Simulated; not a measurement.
# CrWN3: a trial structure relaxed, part 3 of 3

Where does this trial cell of CrWN3 go when cell and atoms are let free?

DFT PBE, scalar-relativistic, plane waves, PAW. Earlier steps stand in the parts before.

### 5 Changing settings: mp_grid.shift [0.5, 0.5, 0.5], occupations.method fermi_dirac

The input, input.yaml:

```yaml
crystal:
  lattice:
    - [3.9479693617, 0.0, 0.0]
    - [0.0, 3.9479693617, 0.0]
    - [0.0, 0.0, 3.9479693617]
  atoms:
    - { symbol: Cr, position: [0.0, 0.0, 0.0], spin: 4.14 }
    - { symbol: W, position: [0.5, 0.5, 0.5] }
    - { symbol: "N", position: [0.5, 0.5, 0.0], spin: -0.46 }
    - { symbol: "N", position: [0.5, 0.0, 0.5], spin: -0.46 }
    - { symbol: "N", position: [0.0, 0.5, 0.5], spin: -0.46 }
basis:
  ecutwfc: 420
kpoints:
  mp_grid: { grid: [10, 10, 10], shift: [0.5, 0.5, 0.5] }
hamiltonian:
  xc: pbe
scf:
  occupations: { method: fermi_dirac, width: 0.1 }
output:
  forces: true
  eigenvalues: true
  stress: true
magnetization:
  spin_polarized: true
relax:
  adjacent_minimum: "off"
  f_tol: 0.01
  max_steps: 80
  cell: { stress_tol: 0.05 }
```

The run is started by

```sh
$ dft run input.yaml --threads 1 --pin off --max-ram 2560MiB --backend cpu --events-out ev --progress --plain --runs-dir out
```

The program printed:

```text
Warning: RAYON_NUM_THREADS=1 ignored (pool sized by the plan → 1); use --threads N
Engine: dft, x86_64-unknown-linux-gnu
Pseudopotentials: kind: paw
Pseudopotential: Cr, paw, valence charge 14, recommended cutoff 420 eV (normal), Cr.paw
Pseudopotential: W, paw, valence charge 14, recommended cutoff 420 eV (normal), W.paw
Pseudopotential: N, paw, valence charge 5, recommended cutoff 420 eV (normal), N.paw
Functional definition: PBE
  parameter kappa = 0.804
  parameter beta = 0.06672455060314922
  exchange = pbe_x(kappa = kappa, mu = beta*pi^2/3)
  correlation = pbe_c(beta = beta)
Crystal: 5 atoms, lattice volume = 61.535 Å³
Basis set: ecut = 420 eV, 1213 PW (Γ), exchange–correlation on 54×54×54 points (8 copies of the dense FFT grid, shifted against one another)
Bands: 30, of which v1, the nominal top of the filled ones, is band 22 counted from 1 (21 counted from 0)
Symmetry: 48 space group operations
Space group: Pm-3m (ITA 221), of the structure as read, at distance tolerance 3.9e-5 Å
Magnetic group: BNS 221.92 (UNI 1594), of the structure as read, at distance tolerance 3.9e-5 Å
k-points: 35 of 1000
Non-local potential: Cr, projectors of the file, l = 0: 3, l = 1: 2, l = 2: 3, l = 3: 1
Non-local potential: W, projectors of the file, l = 0: 3, l = 1: 2, l = 2: 2, l = 3: 1
Non-local potential: N, projectors of the file, l = 0: 2, l = 1: 2, l = 2: 1
PAW form: soft (Blöchl's): semilocal exchange-correlation on the pseudo side does not see the compensation charge
PAW one-centre angular grid: Cr, 590 points (default); XC on 64 Gauss nodes
PAW one-centre angular grid: W, 590 points (default); XC on 64 Gauss nodes
PAW one-centre angular grid: N, 110 points (default); XC on 64 Gauss nodes
Initial density: superposition of atomic densities (chi_scale 0.1, normalization cell, long waves kept (reshape's long-wave potential 0.03 eV rms))
Starting moments: Σ|m| = 5.52 μB on 4 of 5 sites
Initial wavefunctions: pseudopotential atomic-orbital guess
Functional: x = pbe(κ = 0.804, μ = 0.2195149727645171), c = pbe(β = 0.06672455060314922)
SCF iter   1: F=—  HF=-14905.214642 eV  |F-HF|=—  |Δ(HF+E_count)|=         —  Δρ=1.01e-1 (↑1.01e-1 ↓4.29e-2)  dr2=1.21e1  dr2_m=7.49e-1  M=3.506 μB ∫|m|=5.296 μB  β_m=0.30  ethr=3.10e-3  ⟨swp⟩=4.8  Hψ=7474  notcnv=0  defer=6
Mixer restart at iter 1: flushing history
preconditioner: auto → Kerker (q_TF=auto, 2.570 Å⁻¹)  [metal: Δε(μ)=0.018 eV  Ē_g=8.790 eV  σ=0.100 eV  W_gap=0.04  n_scr=18 (ndim 8)  ℏωp=24.6 eV  f_vac=0.000  D(μ)=2.56/eV (n_scr^D=18)]
spin=Collinear: Kerker preconditioning applied to the charge; magnetization (m = ρ↑ − ρ↓) channel mixes plain (no charge-response kernel on spin).
SCF iter   2: F=—  HF=-14907.091458 eV  |F-HF|=—  |Δ(HF+E_count)|=    1.88e0  Δρ=4.44e-2 (↑4.44e-2 ↓2.86e-2)  dr2=2.74e0  dr2_m=1.28e-1  M=3.388 μB ∫|m|=5.301 μB  β_m=0.39  ethr=3.10e-3  ⟨swp⟩=2.4  Hψ=4760  notcnv=0  defer=19
SCF iter   3: F=—  HF=-14910.321453 eV  |F-HF|=—  |Δ(HF+E_count)|=    3.23e0  Δρ=1.98e-2 (↑1.98e-2 ↓1.83e-2)  dr2=7.15e-1  dr2_m=1.65e-2  M=3.191 μB ∫|m|=5.268 μB  β_m=0.70  ethr=3.10e-3  ⟨swp⟩=2.4  Hψ=3889  notcnv=0  defer=19
SCF iter   4: F=—  HF=-14911.966721 eV  |F-HF|=—  |Δ(HF+E_count)|=    1.65e0  Δρ=1.61e-2 (↑1.61e-2 ↓8.79e-3)  dr2=5.34e-1  dr2_m=1.45e-2  M=2.963 μB ∫|m|=5.215 μB  β_m=0.85  ethr=1.66e-3  ⟨swp⟩=2.9  Hψ=3991  notcnv=0  defer=31
SCF iter   5: F=—  HF=-14911.928228 eV  |F-HF|=—  |Δ(HF+E_count)|=   3.85e-2  Δρ=6.90e-3 (↑6.90e-3 ↓4.24e-3)  dr2=2.22e-2  dr2_m=1.18e-2  M=3.030 μB ∫|m|=5.343 μB  β_m=0.92  ethr=1.24e-3  ⟨swp⟩=2.1  Hψ=3247  notcnv=0  defer=48
SCF iter   6: F=—  HF=-14911.928837 eV  |F-HF|=—  |Δ(HF+E_count)|=         —  Δρ=8.66e-3 (↑8.66e-3 ↓3.12e-3)  dr2=9.82e-2  dr2_m=5.04e-3  M=3.049 μB ∫|m|=5.574 μB  β_m=0.92  ethr=5.17e-5  ⟨swp⟩=2.0  Hψ=3988  notcnv=0  defer=61
Mixer restart at iter 6: flushing history
SCF iter   7: F=—  HF=-14911.951753 eV  |F-HF|=—  |Δ(HF+E_count)|=   2.29e-2  Δρ=7.29e-3 (↑7.29e-3 ↓2.43e-3)  dr2=1.71e-2  dr2_m=8.68e-3  M=3.014 μB ∫|m|=5.511 μB  β_m=0.76  ethr=5.17e-5  ⟨swp⟩=2.1  Hψ=4109  notcnv=0  defer=52
SCF iter   8: F=—  HF=-14911.947992 eV  |F-HF|=—  |Δ(HF+E_count)|=   3.76e-3  Δρ=1.03e-3 (↑9.58e-4 ↓1.03e-3)  dr2=3.60e-3  dr2_m=3.97e-5  M=3.034 μB ∫|m|=5.551 μB  β_m=0.79  ethr=3.97e-5  ⟨swp⟩=2.0  Hψ=4218  notcnv=0  defer=48
SCF iter   9: F=—  HF=-14911.947736 eV  |F-HF|=—  |Δ(HF+E_count)|=   2.57e-4  Δρ=1.63e-3 (↑1.63e-3 ↓3.90e-4)  dr2=1.08e-3  dr2_m=4.30e-4  M=3.021 μB ∫|m|=5.531 μB  β_m=0.82  ethr=8.36e-6  ⟨swp⟩=1.5  Hψ=2366  notcnv=0  defer=48
SCF iter  10: F=—  HF=-14911.948173 eV  |F-HF|=—  |Δ(HF+E_count)|=   4.37e-4  Δρ=1.16e-3 (↑1.16e-3 ↓2.07e-4)  dr2=8.38e-4  dr2_m=1.80e-4  M=3.020 μB ∫|m|=5.528 μB  β_m=0.91  ethr=2.51e-6  ⟨swp⟩=1.6  Hψ=2278  notcnv=0  defer=48
SCF iter  11: F=—  HF=-14911.948228 eV  |F-HF|=—  |Δ(HF+E_count)|=   5.55e-5  Δρ=1.27e-4 (↑1.27e-4 ↓3.19e-5)  dr2=8.28e-6  dr2_m=2.03e-6  M=3.022 μB ∫|m|=5.533 μB  β_m=0.86  ethr=1.95e-6  ⟨swp⟩=2.2  Hψ=3376  notcnv=0  defer=48
SCF iter  12: F=—  HF=-14911.947150 eV  |F-HF|=—  |Δ(HF+E_count)|=   1.08e-3  Δρ=2.36e-5 (↑2.36e-5 ↓1.71e-5)  dr2=7.26e-7  dr2_m=3.96e-8  M=3.023 μB ∫|m|=5.534 μB  β_m=0.93  ethr=1.92e-8  ⟨swp⟩=2.1  Hψ=3502  notcnv=0  defer=48
SCF iter  13: F=—  HF=-14911.947150 eV  |F-HF|=—  |Δ(HF+E_count)|=   1.70e-8  Δρ=6.17e-6 (↑6.17e-6 ↓3.92e-6)  dr2=2.45e-8  dr2_m=3.11e-9  M=3.023 μB ∫|m|=5.534 μB  β_m=0.87  ethr=1.69e-9  ⟨swp⟩=2.4  Hψ=2941  notcnv=0  defer=48
SCF iter  14: F=-14911.947150 eV  HF=-14911.947150 eV  |F-HF|=6.56e-8  |Δ(HF+E_count)|=   2.16e-8  Δρ=8.33e-6 (↑8.33e-6 ↓2.64e-6)  dr2=7.53e-8  dr2_m=6.97e-9  M=3.023 μB ∫|m|=5.534 μB  ethr=5.70e-11  ⟨swp⟩=5.2  Hψ=6556  notcnv=0
SCF 1 converged in 14 iterations: F = -14911.947150 eV  dr2 = 7.53e-8
relax step   1: F+E_penalty+E_count = -14911.94714987 eV  Δ(F+E_penalty+E_count) = +0.000e0 eV  max|allowed force component| = 1.504e-28 eV/Å  Δτ_max = 0.0000 Å  P = -0.642 GPa  Ω = 61.535 Å³  (14 SCF iters, dr2 threshold 1.00e-7 eV, accepted)
Crystal: 5 atoms, lattice volume = 61.320 Å³
Initial density: handed on by an earlier stage of this run
Starting moments: Σ|m| = 5.52 μB on 4 of 5 sites; this step starts from the density that it was given
Initial wavefunctions: those handed on with the density
iter 1 solved again at ethr=4.22e-7 eV; its pass at ethr=3.10e-3 eV (dr2=1.81e-4 eV) is discarded
SCF iter   1: F=—  HF=-14911.947979 eV  |F-HF|=—  |Δ(HF+E_count)|=         —  Δρ=4.47e-4 (↑4.47e-4 ↓2.91e-4)  dr2=1.63e-4  dr2_m=3.94e-5  M=3.023 μB ∫|m|=5.520 μB  β_m=0.65  ethr=4.22e-7  ⟨swp⟩=2.1  Hψ=9888  notcnv=0
preconditioner: auto → none  [metal: Δε(μ)=0.021 eV  Ē_g=8.851 eV  σ=0.100 eV  W_gap=0.05  n_scr=6 (ndim 8)  ℏωp=24.6 eV  f_vac=0.000  D(μ)=2.60/eV (n_scr^D=26)]
SCF iter   2: F=—  HF=-14911.948112 eV  |F-HF|=—  |Δ(HF+E_count)|=   1.33e-4  Δρ=1.59e-4 (↑1.59e-4 ↓1.59e-4)  dr2=7.33e-5  dr2_m=3.65e-6  M=3.024 μB ∫|m|=5.520 μB  β_m=0.40  ethr=3.78e-7  ⟨swp⟩=2.0  Hψ=3072  notcnv=0
SCF iter   3: F=—  HF=-14911.948102 eV  |F-HF|=—  |Δ(HF+E_count)|=   9.98e-6  Δρ=1.13e-4 (↑1.13e-4 ↓1.01e-4)  dr2=3.27e-6  dr2_m=4.94e-6  M=3.023 μB ∫|m|=5.520 μB  β_m=0.42  ethr=1.71e-7  ⟨swp⟩=2.4  Hψ=3244  notcnv=0
SCF iter   4: F=—  HF=-14911.948107 eV  |F-HF|=—  |Δ(HF+E_count)|=   4.26e-6  Δρ=5.36e-5 (↑5.36e-5 ↓4.41e-5)  dr2=9.71e-7  dr2_m=1.04e-6  M=3.024 μB ∫|m|=5.520 μB  β_m=0.52  ethr=7.60e-9  ⟨swp⟩=2.1  Hψ=3328  notcnv=0
SCF iter   5: F=—  HF=-14911.948110 eV  |F-HF|=—  |Δ(HF+E_count)|=   3.34e-6  Δρ=1.18e-5 (↑1.00e-5 ↓1.18e-5)  dr2=6.46e-8  dr2_m=3.60e-8  M=3.024 μB ∫|m|=5.519 μB  β_m=0.52  ethr=2.26e-9  ⟨swp⟩=2.5  Hψ=3542  notcnv=0
SCF iter   6: F=-14911.948110 eV  HF=-14911.948110 eV  |F-HF|=2.64e-7  |Δ(HF+E_count)|=   2.97e-8  Δρ=1.57e-5 (↑1.57e-5 ↓4.77e-6)  dr2=3.06e-7  dr2_m=2.41e-8  M=3.024 μB ∫|m|=5.519 μB  ethr=1.50e-10  ⟨swp⟩=1.7  Hψ=6241  notcnv=0
SCF 2 converged in 6 iterations: F = -14911.948110 eV  dr2 = 3.06e-7
relax step   2: F+E_penalty+E_count = -14911.94810977 eV  Δ(F+E_penalty+E_count) = -9.599e-4 eV  max|allowed force component| = 1.236e-29 eV/Å  Δτ_max = 0.0000 Å  P = +0.136 GPa  Ω = 61.320 Å³  energy of the carried Pulay correction = +6.206e-4 eV  (6 SCF iters, dr2 threshold 5.00e-7 eV, accepted)
Crystal: 5 atoms, lattice volume = 61.357 Å³
iter 1 solved again at ethr=1.29e-8 eV; its pass at ethr=3.10e-3 eV (dr2=5.55e-6 eV) is discarded
SCF iter   1: F=—  HF=-14911.948014 eV  |F-HF|=—  |Δ(HF+E_count)|=         —  Δρ=7.59e-5 (↑7.59e-5 ↓5.42e-5)  dr2=4.94e-6  dr2_m=1.16e-6  M=3.024 μB ∫|m|=5.522 μB  β_m=0.65  ethr=1.29e-8  ⟨swp⟩=2.1  Hψ=9841  notcnv=0
preconditioner: auto → none  [metal: Δε(μ)=0.020 eV  Ē_g=8.846 eV  σ=0.100 eV  W_gap=0.05  n_scr=6 (ndim 8)  ℏωp=24.6 eV  f_vac=0.000  D(μ)=2.60/eV (n_scr^D=26)]
SCF iter   2: F=—  HF=-14911.948018 eV  |F-HF|=—  |Δ(HF+E_count)|=   3.68e-6  Δρ=2.68e-5 (↑2.68e-5 ↓2.63e-5)  dr2=2.41e-6  dr2_m=7.20e-8  M=3.023 μB ∫|m|=5.521 μB  β_m=0.40  ethr=1.15e-8  ⟨swp⟩=2.0  Hψ=3070  notcnv=0
SCF iter   3: F=—  HF=-14911.948018 eV  |F-HF|=—  |Δ(HF+E_count)|=   2.64e-7  Δρ=1.91e-5 (↑1.91e-5 ↓1.64e-5)  dr2=9.56e-8  dr2_m=1.33e-7  M=3.024 μB ∫|m|=5.522 μB  β_m=0.41  ethr=5.61e-9  ⟨swp⟩=2.4  Hψ=3188  notcnv=0
SCF iter   4: F=—  HF=-14911.948018 eV  |F-HF|=—  |Δ(HF+E_count)|=   1.22e-7  Δρ=8.22e-6 (↑8.22e-6 ↓7.29e-6)  dr2=2.51e-8  dr2_m=2.45e-8  M=3.024 μB ∫|m|=5.522 μB  β_m=0.51  ethr=2.22e-10  ⟨swp⟩=2.0  Hψ=3202  notcnv=0
SCF iter   5: F=-14911.948018 eV  HF=-14911.948018 eV  |F-HF|=9.17e-10  |Δ(HF+E_count)|=   1.02e-7  Δρ=1.38e-6 (↑1.38e-6 ↓1.31e-6)  dr2=2.24e-9  dr2_m=1.78e-10  M=3.024 μB ∫|m|=5.522 μB  ethr=5.83e-11  ⟨swp⟩=2.2  Hψ=7151  notcnv=0
SCF 3 converged in 5 iterations: F = -14911.948018 eV  dr2 = 2.24e-9
relax step   3: F+E_penalty+E_count = -14911.94801792 eV  Δ(F+E_penalty+E_count) = +9.186e-5 eV  max|allowed force component| = 1.346e-29 eV/Å  Δτ_max = 0.0000 Å  P = +0.001 GPa  Ω = 61.357 Å³  energy of the carried Pulay correction = +5.123e-4 eV  (5 SCF iters, dr2 threshold 4.62e-8 eV, accepted)
Initial wavefunctions: pseudopotential atomic-orbital guess (no wavefunctions were taken with the density)
iter 1 solved again at ethr=1.80e-8 eV; its pass at ethr=3.10e-3 eV (dr2=7.75e-6 eV) is discarded
SCF iter   1: F=—  HF=-14911.947449 eV  |F-HF|=—  |Δ(HF+E_count)|=         —  Δρ=1.39e-5 (↑1.39e-5 ↓1.33e-5)  dr2=3.50e-7  dr2_m=2.77e-9  M=3.024 μB ∫|m|=5.522 μB  β_m=0.65  ethr=1.80e-8  ⟨swp⟩=3.4  Hψ=14104  notcnv=0
SCF iter   2: F=—  HF=-14911.947448 eV  |F-HF|=—  |Δ(HF+E_count)|=   1.39e-6  Δρ=1.75e-5 (↑1.75e-5 ↓1.59e-5)  dr2=8.18e-7  dr2_m=2.85e-9  M=3.024 μB ∫|m|=5.522 μB  β_m=0.30  ethr=8.14e-10  ⟨swp⟩=2.0  Hψ=3407  notcnv=0
SCF iter   3: F=—  HF=-14911.947448 eV  |F-HF|=—  |Δ(HF+E_count)|=   1.29e-7  Δρ=5.22e-6 (↑4.13e-6 ↓5.22e-6)  dr2=1.45e-8  dr2_m=7.25e-10  M=3.024 μB ∫|m|=5.522 μB  β_m=0.58  ethr=8.14e-10  ⟨swp⟩=2.0  Hψ=2997  notcnv=0
SCF iter   4: F=—  HF=-14911.947448 eV  |F-HF|=—  |Δ(HF+E_count)|=   1.90e-7  Δρ=2.73e-6 (↑2.73e-6 ↓2.44e-6)  dr2=1.62e-8  dr2_m=2.67e-10  M=3.024 μB ∫|m|=5.522 μB  β_m=0.52  ethr=3.38e-11  ⟨swp⟩=2.0  Hψ=3546  notcnv=0
SCF iter   5: F=—  HF=-14911.947448 eV  |F-HF|=—  |Δ(HF+E_count)|=   2.15e-8  Δρ=1.13e-6 (↑1.13e-6 ↓9.87e-7)  dr2=2.31e-9  dr2_m=3.66e-11  M=3.024 μB ∫|m|=5.522 μB  β_m=0.73  ethr=3.38e-11  ⟨swp⟩=2.1  Hψ=2884  notcnv=0
SCF iter   6: F=—  HF=-14911.947448 eV  |F-HF|=—  |Δ(HF+E_count)|=   8.05e-9  Δρ=2.97e-7 (↑2.97e-7 ↓1.39e-7)  dr2=1.90e-10  dr2_m=7.31e-12  M=3.024 μB ∫|m|=5.522 μB  β_m=0.68  ethr=5.37e-12  ⟨swp⟩=2.1  Hψ=3302  notcnv=0
SCF iter   7: F=—  HF=-14911.947448 eV  |F-HF|=—  |Δ(HF+E_count)|=  2.71e-10  Δρ=2.04e-7 (↑2.04e-7 ↓7.82e-8)  dr2=3.66e-11  dr2_m=6.74e-12  M=3.024 μB ∫|m|=5.522 μB  β_m=0.84  ethr=1.00e-12  ⟨swp⟩=2.1  Hψ=2776  notcnv=0
SCF iter   8: F=—  HF=-14911.947448 eV  |F-HF|=—  |Δ(HF+E_count)|=  7.09e-11  Δρ=1.08e-7 (↑1.08e-7 ↓3.76e-8)  dr2=1.42e-11  dr2_m=1.97e-12  M=3.024 μB ∫|m|=5.522 μB  β_m=0.88  ethr=1.00e-12  ⟨swp⟩=1.5  Hψ=2208  notcnv=0
SCF iter   9: F=-14911.947448 eV  HF=-14911.947448 eV  |F-HF|=1.82e-12  |Δ(HF+E_count)|=  9.09e-12  Δρ=8.76e-8 (↑8.76e-8 ↓1.23e-8)  dr2=6.77e-12  dr2_m=1.04e-12  M=3.024 μB ∫|m|=5.522 μB  ethr=1.00e-12  ⟨swp⟩=3.0  Hψ=6378  notcnv=0
SCF 4 converged in 9 iterations: F = -14911.947448 eV  dr2 = 6.77e-12
relax step   4: F+E_penalty+E_count = -14911.94744831 eV  Δ(F+E_penalty+E_count) = +5.696e-4 eV  max|allowed force component| = 5.238e-29 eV/Å  Δτ_max = 0.0000 Å  P = -0.012 GPa  Ω = 61.357 Å³  stress off target by 1.19e-2 GPa  SCF on the basis re-selected at this cell (its energy is not comparable with the rows above)  (9 SCF iters)
basis re-selected at this cell: Δ(F+E_penalty+E_count) = +5.696e-4 eV, ΔP = -0.013 GPa vs the last step (what re-selecting the basis moved, of the pressure what is left beyond the Pulay correction that the steps carried, after the strain that the cell walked since its last selection, with what the two solves' SCF thresholds leave and, on support functions, any second-order correction that the steps lacked; it is no measure of the basis error at this ecutwfc). This SCF's stress stands 1.19e-2 GPa from its target on what of the cell is left free (relax.cell.stress_tol is 5.00e-2 GPa) and its largest allowed force component is 5.24e-29 eV/Å (relax.f_tol is 1.00e-2 eV/Å): within both
SCF converged after 9 iterations
Magnetization: 3.0236 μB (23.0118 up, 19.9882 down)
Absolute magnetization: 5.5217 μB (∫|ρ↑−ρ↓|, with the PAW one-centre terms)
Spin contamination: 0.8909 ħ² per cell (⟨S²⟩ above its minimum at these occupations)
Per-site moments (μB) at R_I (Å): [(3.7514349348414995, 1.1504403442957898), (0.12253361320237066, 0.8134841688021394), (-0.35063634740912614, 0.8134841688021394), (-0.35063634740912686, 0.8134841688021394), (-0.3506363474091271, 0.8134841688021394)]
Free energy (F): -14911.947448 eV
Harris-Foulkes:  -14911.947448 eV  (|F-HF|=1.82e-12)
Internal energy: -14911.861321 eV  (E = F + TS)
E sigma→0 (E₀):  -14911.904384 eV
Entropy (-TS):   -0.086128 eV (-17.226 meV/atom)
Fermi energy:    11.753155 eV
--- Per-component energies (eV) ---
  E_band       = -419.408808
  E_kinetic    = 1173.135953
  E_local      = -3072.669538  (includes V_loc(G=0)·N_el)
  E_nonlocal   = 222.269144
  E_hartree    = 1160.897339
  E_xc         = -580.662196
  E_vxc        = -637.349598  (∫ρ·V_xc dr)
  E_paw        = -10142.592270  (= ΣΔE_a)
  E_vpaw       = -426.590114  (= ΣTr[D̂ρ^β])
  E_aug_tail   = 0.000566  (compensation charges beyond the density's cutoff)
  E_ewald      = -3672.240319
  E_smearing   = -0.086128  (= −TS)
  E_closure    = 0.000000  (closes the sum)
  Σ components = -14911.947448   (vs F -14911.947448, Δ=0.00e0)
--- Forces (eV/Å), atoms counted from 1 ---
  atom   1  Cr     0.00000000     0.00000000     0.00000000
  atom   2  W      0.00000000     0.00000000     0.00000000
  atom   3  N     -0.00000000    -0.00000000     0.00000000
  atom   4  N      0.00000000    -0.00000000    -0.00000000
  atom   5  N     -0.00000000    -0.00000000     0.00000000
  max |Σ_I F_I| component: 7.47e-29 eV/Å
--- Stress (GPa, compression-positive) ---
       -0.011889       0.000000       0.000000
       -0.000000      -0.011889       0.000000
        0.000000       0.000000      -0.011889
  P = ⅓ Tr σ = -0.0119 GPa (-0.119 kbar)
--- Band table (eV; the first three rows and the last of 70) ---
  k-point 0 ↑: bands = ["-62.8625", "-61.0165", "-32.3863", "-32.3863", "-32.3863", "-27.1870", "-27.1870", "-27.1870", "-3.6965", "-1.9730", "-1.9730", "8.1881", "8.3268", "8.3268", "9.8992", "9.8992", "10.3025", "10.4377", "10.4377", "11.0787", "11.2409", "11.2409", "11.2541", "11.5126", "11.5126", "12.2907", "12.2907", "12.3125", "13.6778", "17.4340"]
  k-point 1 ↑: bands = ["-62.8625", "-61.0165", "-32.3869", "-32.3863", "-32.3863", "-27.1928", "-27.1865", "-27.1865", "-3.5651", "-1.9591", "-1.8666", "7.7249", "8.2147", "8.2363", "9.3480", "9.4090", "10.1267", "10.3272", "10.4834", "10.6401", "11.1102", "11.1313", "11.3776", "11.4286", "11.7550", "12.2954", "13.0104", "13.1234", "14.2789", "17.4315"]
  k-point 2 ↑: bands = ["-62.8625", "-61.0165", "-32.3877", "-32.3862", "-32.3862", "-27.2021", "-27.1858", "-27.1858", "-3.3587", "-1.9364", "-1.6508", "6.9353", "8.0142", "8.0657", "8.8664", "8.8837", "9.6487", "9.6910", "10.4682", "10.6635", "10.9624", "10.9781", "11.5510", "11.7728", "12.0643", "12.3396", "14.0145", "14.1358", "15.1347", "17.4271"]
  k-point 34 ↓: bands = ["-62.7494", "-57.0934", "-28.5155", "-28.5155", "-28.5155", "-27.0618", "-27.0618", "-27.0617", "-1.5166", "-1.4508", "-1.4508", "5.2780", "5.4878", "5.4878", "5.4900", "5.5197", "5.5197", "11.6610", "11.6610", "11.7307", "14.2372", "14.2765", "14.2765", "14.5824", "14.5824", "15.4051", "16.2730", "16.3105", "16.3105", "22.2398"]
--- Relaxed structure (3 steps of the walk, 3 accepted, 1 SCFs on fresh bases) ---
  F+E_penalty+E_count = -14911.94744831 eV   max|allowed force component| = 5.238e-29 eV/Å   (the final SCF, on the basis selected at the relaxed cell)
  cell:  # Å, volume = 61.3572 Å³
    - [3.9441656669194645, 1.0432120532097527e-34, -8.024708101613482e-36]
    - [7.222237291452134e-35, 3.9441656669194645, 0.0]
    - [-8.024708101613482e-36, 0.0, 3.9441656669194645]
  atoms:
    - { symbol: Cr, position: [-1.3415269628307217e-35, -8.130466441260057e-36, -6.504373153006567e-36] }
    - { symbol: W, position: [0.5000000000000001, 0.5000000000000001, 0.5000000000000001] }
    - { symbol: N, position: [0.5000000000000001, 0.5000000000000001, 3.658709898566656e-36] }
    - { symbol: N, position: [0.5000000000000001, -6.097849830952438e-36, 0.5000000000000001] }
    - { symbol: N, position: [4.878279864784874e-36, 0.5000000000000001, 0.5000000000000001] }
```

Wall time 18 s (1 thread of Intel Xeon Gold 6455B (Sapphire Rapids), shared host); peak memory 0.47 GiB.

```
    run     ending        energy change  pressure (GPa)  gap (eV)  abs. moment (μB)  force (eV/Å)  cycles  time
 step 4  converged                    0             0.0      0.00              5.62          0.00       -  29 s
variant  converged  +1.4 meV/atom (σ→0)             0.0      0.00              5.52          0.00      34  18 s
```

Changing the k-point mesh and smearing moves the energy by +1.4 meV/atom (σ→0 values), and the absolute moment goes from 5.62 to 5.52 μB. More than one kind of setting changed, and this run alone doesn't tell their shares apart. Cost: 18 s against 29 s.

### 6 Results

What follows sums up all 3 parts. Changes of volume or cell count from the first structure of part 1.

```
                                                              quantity                                                                      value
                                symmetry at the end (tolerance 0.05 Å)                                                space group Pm-3m (No. 221)
                                                     conventional cell  a = 3.944 Å, b = 3.944 Å, c = 3.944 Å, α = 90.00°, β = 90.00°, γ = 90.00°
                                                                volume                                                              12.27 Å³/atom
energy over the elements (uncorrected; H, N, O, F and Cl as molecules)                                                              +0.54 eV/atom
                                                       gap on the mesh                                                               none (metal)
                                                          total moment                                                               2.95 μB/cell
```

**Reading.** The space group Pm-3m (No. 221) is kept, and the volume per atom shrinks by 9.3 % from the first guess. With a positive formation energy it can't be a ground state. No finished test with a distortion of lower symmetry is shown, so the end may be a saddle point. The runs treat W without spin-orbit coupling. Other magnetic orders were not searched.
